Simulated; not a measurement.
# TaN: response to strain

Aim: deform TaN (equal xy, yz and zx engineering shear strains of +3 %) and compute stress, forces and field gradients with LAPW, PAW and all-electron datasets made for the crystal.

Method: DFT PBEsol, scalar-relativistic.

**1. The starting structure**

The structure is cubic, space group Fm-3m (No. 225). Conventional cell: a = 4.358 Å, b = 4.358 Å, c = 4.358 Å, α = 90.00°, β = 90.00°, γ = 90.00°. Ta (site symmetry m-3m) is surrounded by 6 N at 2.18 Å. Around N (site symmetry m-3m) lie 6 Ta at 2.18 Å.

Coordinates:

```cif
data_structure
_symmetry_space_group_name_H-M 'P 1'
_symmetry_Int_Tables_number 1
_cell_length_a 3.0816
_cell_length_b 3.0816
_cell_length_c 3.0816
_cell_angle_alpha 60.000
_cell_angle_beta 60.000
_cell_angle_gamma 60.000
_cell_volume 20.69
loop_
_atom_site_label
_atom_site_type_symbol
_atom_site_fract_x
_atom_site_fract_y
_atom_site_fract_z
_atom_site_occupancy
Ta1 Ta 0.50000 0.50000 0.50000 1
N1 N 0.00000 0.00000 0.00000 1
```

Atoms are numbered in the order of the input: Ta1, N2.

**2. The deformed structure**

Space group Fm-3m before, R-3m after.

**3. All-electron LAPW**

File input.yaml:

```yaml
crystal:
  lattice:
    - [0.06537, 2.211685, 2.211685]
    - [2.211685, 0.06537, 2.211685]
    - [2.211685, 2.211685, 0.06537]
  atoms:
    - { symbol: Ta, position: [0.5, 0.5, 0.5] }
    - { symbol: "N", position: [0.0, 0.0, 0.0] }
kpoints:
  mp_grid: { grid: [9, 9, 9] }
  band_path:
    path:
      - [0.0, 0.0, 0.0]
      - [0.5, 0.5, 0.5]
      - [0.2428775097, 0.5, 0.7571224903]
      - [-0.2428775097, 0.2428775097, 0.5]
      - [0.0, 0.0, 0.5]
      - [0.0, 0.0, 0.0]
      - [-0.3714387548, 0.0, 0.3714387548]
      - [0.0, 0.3714387548, 0.6285612452]
      - [0.0, 0.5, 0.5]
    npoints: 5
scf:
  occupations: { method: fermi_dirac, width: 0.02 }
hamiltonian:
  xc: pbesol
  pseudopotentials: { kind: all_electron, lapw: { basis_error: 0.0005 } }
output:
  forces: true
  stress: true
  eigenvalues: true
```

Run with:

```bash
> dft run input.yaml --threads 1 --pin off --max-ram 3072MiB --backend cpu --events-out ev --progress --plain --runs-dir out
```

The log of the run:

```text
LAPW: plane waves up to 10.200 Å⁻¹, error target 5.0e-4 eV per atom; small_component_spin mean_spin; N in spheres of 0.923 Å, 7 of its electrons in bands, Dirac shells []; Ta in spheres of 1.257 Å, 43 of its electrons in bands, Dirac shells []
Engine: dft
Pseudopotentials: kind: all_electron
Pseudopotential: Ta, LAPW, valence charge 43, Koelling and Harmon's equation, gaussian nucleus
Pseudopotential: N, LAPW, valence charge 7, Koelling and Harmon's equation, gaussian nucleus
Functional definition: PBEsol
  exchange = pbesol_x
  correlation = pbesol_c
Crystal: 2 atoms, lattice volume = 20.678 Å³
Basis set: ecut = 396.3902562502099 eV, 345 PW (Γ), FFT grids on a1−a3, a2−a3, a3, exchange–correlation at level 2
Bands: 30, of which v1, the nominal top of the filled ones, is band 25 counted from 1 (24 counted from 0)
Symmetry: 12 space group operations
Space group: R-3m (ITA 166), of the structure as read, at distance tolerance 2.7e-5 Å
k-points: 85 of 729
Non-local potential: Ta, projectors of the file, none
Non-local potential: N, projectors of the file, none
Initial density: superposition of atomic densities (chi_scale 0.1, normalization cell, long waves kept (reshape's long-wave potential 0.00 eV rms))
Initial wavefunctions: plane waves of lowest kinetic energy (no species holds an atomic orbital)
Functional: x = pbesol(κ = 0.804, μ = 0.12345679012345678), c = pbesol(β = 0.046)
iter 1 solved again at ethr=7.82e-3 eV; its pass at ethr=1.00e-1 eV (dr2=3.91e0 eV) is discarded
SCF iter   1: F=—  HF=-425931.725583 eV  |F-HF|=—  |Δ(HF+E_count)|=         —  Δρ=1.26e-1  dr2=3.91e0  ethr=7.82e-3  ⟨swp⟩=2.0  Hψ=16232  notcnv=0
preconditioner: auto → none  [insulator: Δε(μ)=0.048 eV  Ē_g=23.211 eV  σ=0.020 eV  W_gap=0.51  n_scr=14 (ndim 8)  ℏωp=44.7 eV  f_vac=0.000  D(μ)=0.89/eV (n_scr^D=8)  ε∞_Penn≈4.7]
SCF iter   2: F=—  HF=-425930.899654 eV  |F-HF|=—  |Δ(HF+E_count)|=   8.26e-1  Δρ=7.65e-2  dr2=1.30e0  ethr=7.82e-3  ⟨swp⟩=3.0  Hψ=7656  notcnv=0
iter 3 solved again at ethr=7.65e-5 eV; its pass at ethr=2.59e-3 eV (dr2=3.82e-2 eV) is discarded
SCF iter   3: F=—  HF=-425930.063264 eV  |F-HF|=—  |Δ(HF+E_count)|=   8.36e-1  Δρ=1.29e-2  dr2=3.83e-2  ethr=7.65e-5  ⟨swp⟩=2.0  Hψ=13684  notcnv=0
SCF iter   4: F=—  HF=-425930.056863 eV  |F-HF|=—  |Δ(HF+E_count)|=         —  Δρ=1.30e-3  dr2=2.93e-4  ethr=7.65e-5  ⟨swp⟩=2.0  Hψ=8075  notcnv=0
the basis was enlarged: its passes take 999.0 KiB over the memory plan, 1 of 1 planned eigensolver slots
SCF iter   5: F=—  HF=-425930.052483 eV  |F-HF|=—  |Δ(HF+E_count)|=   4.38e-3  Δρ=1.94e-3  dr2=9.52e-4  ethr=5.86e-7  ⟨swp⟩=3.0  Hψ=7884  notcnv=0
SCF iter   6: F=—  HF=-425930.051931 eV  |F-HF|=—  |Δ(HF+E_count)|=   5.51e-4  Δρ=3.90e-4  dr2=3.55e-5  ethr=5.86e-7  ⟨swp⟩=2.8  Hψ=7804  notcnv=0
SCF iter   7: F=—  HF=-425930.051930 eV  |F-HF|=—  |Δ(HF+E_count)|=   1.64e-6  Δρ=5.90e-5  dr2=6.81e-7  ethr=7.09e-8  ⟨swp⟩=2.0  Hψ=7666  notcnv=0
SCF iter   8: F=-425930.051930 eV  HF=-425930.051930 eV  |F-HF|=6.75e-9  |Δ(HF+E_count)|=   2.23e-7  Δρ=4.60e-6  dr2=4.84e-9  ethr=1.36e-9  ⟨swp⟩=2.0  Hψ=7665  notcnv=0
SCF 1 converged in 8 iterations: F = -425930.051930 eV  dr2 = 4.84e-9
NSCF: frozen V_eff on 41 k-points
SCF converged after 8 iterations
Free energy (F): -425930.051930 eV
Harris-Foulkes:  -425930.051930 eV  (|F-HF|=6.75e-9)
Internal energy: -425930.050858 eV  (E = F + TS)
E sigma→0 (E₀):  -425930.051394 eV
Entropy (-TS):   -0.001072 eV (-0.536 meV/atom)
Fermi energy:    27.507612 eV
--- Per-component energies (eV) ---
  E_band       = -4661.169077
  E_kinetic    = 475236.098256
  E_xc         = -8681.058970
  E_electrostatic = -892485.090145  (all electrons and nuclei)
  E_smearing   = -0.001072  (= −TS)
  E_closure    = 0.000000  (closes the sum)
  E_atoms      = -425908.901655  (free atoms, spherical and without spin; not in F)
  Σ components = -425930.051930   (vs F -425930.051930, Δ=0.00e0)
  Basis errors (estimates in eV, not in F): energy 1.7e-4 per atom: plane waves 1.5e-4 (8.2e-5 summed), levels above the bands 6.6e-204, relativity 1.9e-8, radial functions 2.2e-5, core shells 7.5e-7; eigenvalues (radial functions only) 1.4e-6; not estimated: angular momenta, meshes, grids; target (lapw.basis_error) 5.0e-4; muffin-tin radii N 0.923 Å, Ta 1.257 Å
--- Forces (eV/Å), atoms counted from 1 ---
  atom   1  Ta    -0.00000000     0.00000000     0.00000000
  atom   2  N      0.00000000     0.00000000    -0.00000000
  max |Σ_I F_I| component: 2.10e-30 eV/Å
--- Stress (GPa, compression-positive) ---
        4.718335      -2.373031      -2.373031
       -2.373031       4.718335      -2.373031
       -2.373031      -2.373031       4.718335
  P = ⅓ Tr σ = 4.7183 GPa (47.183 kbar)
--- Band table (eV; the first three rows and the last of 85) ---
  k-point 0: bands = ["-368.6153", "-368.6121", "-368.6121", "-349.3304", "-190.4078", "-190.4078", "-190.3814", "-190.3799", "-190.3799", "-41.7563", "-8.0678", "-7.9577", "-7.9577", "6.4763", "6.4789", "6.4789", "6.5210", "6.5549", "6.5549", "6.5678", "8.6023", "23.5863", "23.8557", "23.8557", "24.9112", "25.6421", "25.6421", "27.6964", "27.6964", "29.4436"]
  k-point 1: bands = ["-368.6153", "-368.6121", "-368.6121", "-349.3304", "-190.4078", "-190.4078", "-190.3814", "-190.3799", "-190.3799", "-41.7481", "-8.1111", "-8.0490", "-7.9720", "6.4713", "6.4819", "6.4837", "6.5250", "6.5498", "6.5542", "6.5630", "8.9251", "22.5095", "22.6512", "22.9577", "25.4169", "26.0556", "26.0651", "28.8622", "28.8677", "30.3094"]
  k-point 2: bands = ["-368.6153", "-368.6121", "-368.6121", "-349.3304", "-190.4078", "-190.4078", "-190.3814", "-190.3799", "-190.3799", "-41.7274", "-8.4009", "-8.0875", "-8.0080", "6.4557", "6.4950", "6.4959", "6.5354", "6.5379", "6.5453", "6.5584", "9.7810", "20.4108", "21.2277", "21.6091", "26.4894", "26.6170", "27.1272", "31.1144", "31.1464", "31.9729"]
  k-point 84: bands = ["-368.6153", "-368.6121", "-368.6121", "-349.3304", "-190.4078", "-190.4078", "-190.3814", "-190.3799", "-190.3799", "-41.6982", "-8.9029", "-8.1200", "-8.0465", "6.4441", "6.5083", "6.5113", "6.5248", "6.5275", "6.5519", "6.5635", "11.5780", "17.3592", "20.2684", "20.2820", "28.6273", "29.2225", "29.2716", "32.7082", "34.8212", "35.0891"]
```

Wall time 30 s (1 thread of Arm Neoverse V1, shared host); peak memory 0.47 GiB.

In short: pressure 4.72 GPa; no gap.

**4. PAW with frozen cores**

File input.yaml:

```yaml
crystal:
  lattice:
    - [0.06537, 2.211685, 2.211685]
    - [2.211685, 0.06537, 2.211685]
    - [2.211685, 2.211685, 0.06537]
  atoms:
    - { symbol: Ta, position: [0.5, 0.5, 0.5] }
    - { symbol: "N", position: [0.0, 0.0, 0.0] }
kpoints:
  mp_grid: { grid: [9, 9, 9] }
scf:
  occupations: { method: fermi_dirac, width: 0.02 }
hamiltonian:
  xc: pbesol
  pseudopotentials: { kind: paw }
output:
  forces: true
  stress: true
  eigenvalues: true
  efg: { contact_densities: true }
```

Run with:

```bash
> dft run input.yaml --threads 1 --pin off --max-ram 3072MiB --backend cpu --events-out ev --progress --plain --runs-dir out
```

The log of the run:

```text
Ta: output.efg is read without spin–orbit coupling, which moves field gradients at and beside such atoms by some per cent and up to a factor of two; PAW files take it under magnetization.noncollinear and magnetization.spin_orbit
Engine: dft
Pseudopotentials: kind: paw
Pseudopotential: Ta, paw, valence charge 13, recommended cutoff 420 eV (normal)
Pseudopotential: N, paw, valence charge 5, recommended cutoff 420 eV (normal)
Functional definition: PBEsol
  exchange = pbesol_x
  correlation = pbesol_c
Crystal: 2 atoms, lattice volume = 20.678 Å³
Basis set: ecut = 420 eV, 399 PW (Γ), exchange–correlation on 48×48×48 points (8 copies of the dense FFT grid, shifted against one another)
Bands: 13, of which v1, the nominal top of the filled ones, is band 9 counted from 1 (8 counted from 0)
Symmetry: 12 space group operations
Space group: R-3m (ITA 166), of the structure as read, at distance tolerance 2.7e-5 Å
k-points: 85 of 729
Non-local potential: Ta, projectors of the file, l = 0: 3, l = 1: 2, l = 2: 2, l = 3: 1
Non-local potential: N, projectors of the file, l = 0: 2, l = 1: 2, l = 2: 1
PAW form: soft (Blöchl's): semilocal exchange-correlation on the pseudo side does not see the compensation charge
PAW frozen core: Ta, regenerated for the run's functional, and the local potential with it (the file was generated under x = pbe(κ = 0.804, μ = 0.2195149727645171), c = pbe(β = 0.06672455060314922))
PAW frozen core: N, regenerated for the run's functional, and the local potential with it (the file was generated under x = pbe(κ = 0.804, μ = 0.2195149727645171), c = pbe(β = 0.06672455060314922))
PAW one-centre angular grid: Ta, 590 points (default); XC on 64 Gauss nodes
PAW one-centre angular grid: N, 110 points (default); XC on 64 Gauss nodes
Initial density: superposition of atomic densities (neutral atoms: chi_scale 0, normalization atom), corrected by the library's trained network
Initial wavefunctions: pseudopotential atomic-orbital guess
Functional: x = pbesol(κ = 0.804, μ = 0.12345679012345678), c = pbesol(β = 0.046)
SCF iter   1: F=—  HF=-10187.056330 eV  |F-HF|=—  |Δ(HF+E_count)|=         —  Δρ=1.44e-2  dr2=4.35e-2  ethr=1.77e-3  ⟨swp⟩=6.1  Hψ=5757  notcnv=0
preconditioner: auto → none  [insulator: Δε(μ)=0.057 eV  Ē_g=11.258 eV  σ=0.020 eV  W_gap=0.54  n_scr=8 (ndim 8)  ℏωp=25.8 eV  f_vac=0.000  D(μ)=0.78/eV (n_scr^D=8)  ε∞_Penn≈6.3]
SCF iter   2: F=—  HF=-10187.046449 eV  |F-HF|=—  |Δ(HF+E_count)|=   9.88e-3  Δρ=3.68e-3  dr2=3.20e-3  ethr=2.42e-4  ⟨swp⟩=2.0  Hψ=2090  notcnv=0  defer=8
SCF iter   3: F=—  HF=-10187.045767 eV  |F-HF|=—  |Δ(HF+E_count)|=   6.82e-4  Δρ=6.85e-4  dr2=4.78e-5  ethr=1.78e-5  ⟨swp⟩=2.0  Hψ=1759  notcnv=0  defer=8
SCF iter   4: F=—  HF=-10187.045766 eV  |F-HF|=—  |Δ(HF+E_count)|=   1.52e-6  Δρ=9.01e-5  dr2=8.06e-7  ethr=2.65e-7  ⟨swp⟩=2.1  Hψ=1419  notcnv=0  defer=8
iter 5 did not close the SCF: its close was put off for the readings that it lacked (scf_convergence_deferred on its scf_iter line)
SCF iter   5: F=-10187.045766 eV  HF=-10187.045766 eV  |F-HF|=1.58e-9  |Δ(HF+E_count)|=   1.25e-7  Δρ=9.55e-6  dr2=5.54e-9  ethr=4.48e-9  ⟨swp⟩=2.5  Hψ=1608  notcnv=0  defer=8
SCF iter   6: F=-10187.045766 eV  HF=-10187.045766 eV  |F-HF|=3.82e-11  |Δ(HF+E_count)|=   1.76e-9  Δρ=7.24e-7  dr2=6.66e-11  ethr=3.08e-11  ⟨swp⟩=2.1  Hψ=3603  notcnv=0
SCF 1 converged in 6 iterations: F = -10187.045766 eV  dr2 = 6.66e-11
SCF converged after 6 iterations
Free energy (F): -10187.045766 eV
Harris-Foulkes:  -10187.045766 eV  (|F-HF|=3.82e-11)
Internal energy: -10187.044695 eV  (E = F + TS)
E sigma→0 (E₀):  -10187.045230 eV
Entropy (-TS):   -0.001071 eV (-0.535 meV/atom)
Fermi energy:    22.078969 eV
--- Per-component energies (eV) ---
  E_band       = -35.891631
  E_kinetic    = 502.620417
  E_local      = -565.745502  (includes V_loc(G=0)·N_el)
  E_nonlocal   = 63.186464
  E_hartree    = 191.095921
  E_xc         = -278.734297
  E_vxc        = -282.781824  (∫ρ·V_xc dr)
  E_paw        = -8395.762615  (= ΣΔE_a)
  E_vpaw       = -135.363375  (= ΣTr[D̂ρ^β])
  E_aug_tail   = 0.000243  (compensation charges beyond the density's cutoff)
  E_ewald      = -1703.947072
  E_core_change = 0.241745  (= ΣΔE_core)
  E_smearing   = -0.001071  (= −TS)
  E_closure    = 0.000000  (closes the sum)
  Σ components = -10187.045766   (vs F -10187.045766, Δ=0.00e0)
--- Forces (eV/Å), atoms counted from 1 ---
  atom   1  Ta     0.00000000    -0.00000000    -0.00000000
  atom   2  N      0.00000000     0.00000000     0.00000000
  max |Σ_I F_I| component: 2.08e-29 eV/Å
--- Stress (GPa, compression-positive) ---
        4.766243      -2.372490      -2.372490
       -2.372490       4.766243      -2.372490
       -2.372490      -2.372490       4.766243
  P = ⅓ Tr σ = 4.7662 GPa (47.662 kbar)
--- PAW observables at the nuclei: V_zz in 10²¹ V/m², potentials from the cell's mean, atoms counted from 1 ---
  atom   1  Ta V_zz =    +0.787262   η = 0.0000   by run symmetry: allowed
            electrostatic potential = -14502.497908 V   contact ρ = 8144103.203816 e/Å³
  atom   2  N  V_zz =    +0.302507   η = 0.0000   by run symmetry: allowed
            electrostatic potential = -530.541377 V   contact ρ = 1403.584802 e/Å³
--- Band table (eV; the first three rows and the last of 85) ---
  k-point 0: bands = ["-47.1684", "-13.4814", "-13.3695", "-13.3695", "3.1747", "18.1432", "18.4139", "18.4139", "19.4846", "20.2166", "20.2166", "22.2758", "22.2758"]
  k-point 1: bands = ["-47.1602", "-13.5240", "-13.4615", "-13.3837", "3.4901", "17.0675", "17.2104", "17.5182", "19.9893", "20.6275", "20.6392", "23.4407", "23.4462"]
  k-point 2: bands = ["-47.1394", "-13.8134", "-13.5007", "-13.4195", "4.3293", "14.9667", "15.7892", "16.1719", "21.0612", "21.1877", "21.7009", "25.6928", "25.7249"]
  k-point 84: bands = ["-47.1100", "-14.3180", "-13.5312", "-13.4574", "6.0930", "11.9272", "14.8360", "14.8493", "23.1981", "23.7939", "23.8432", "27.2820", "29.3970"]
```

It took 3.2 s on 1 thread of Arm Neoverse V1, shared host; peak memory 0.35 GiB.

This run gives: pressure 4.77 GPa; no gap; Vzz Ta1 0.79 (η = 0.00), N2 0.30 (η = 0.00) (10²¹ V/m²).

[end of part 1 of 2]
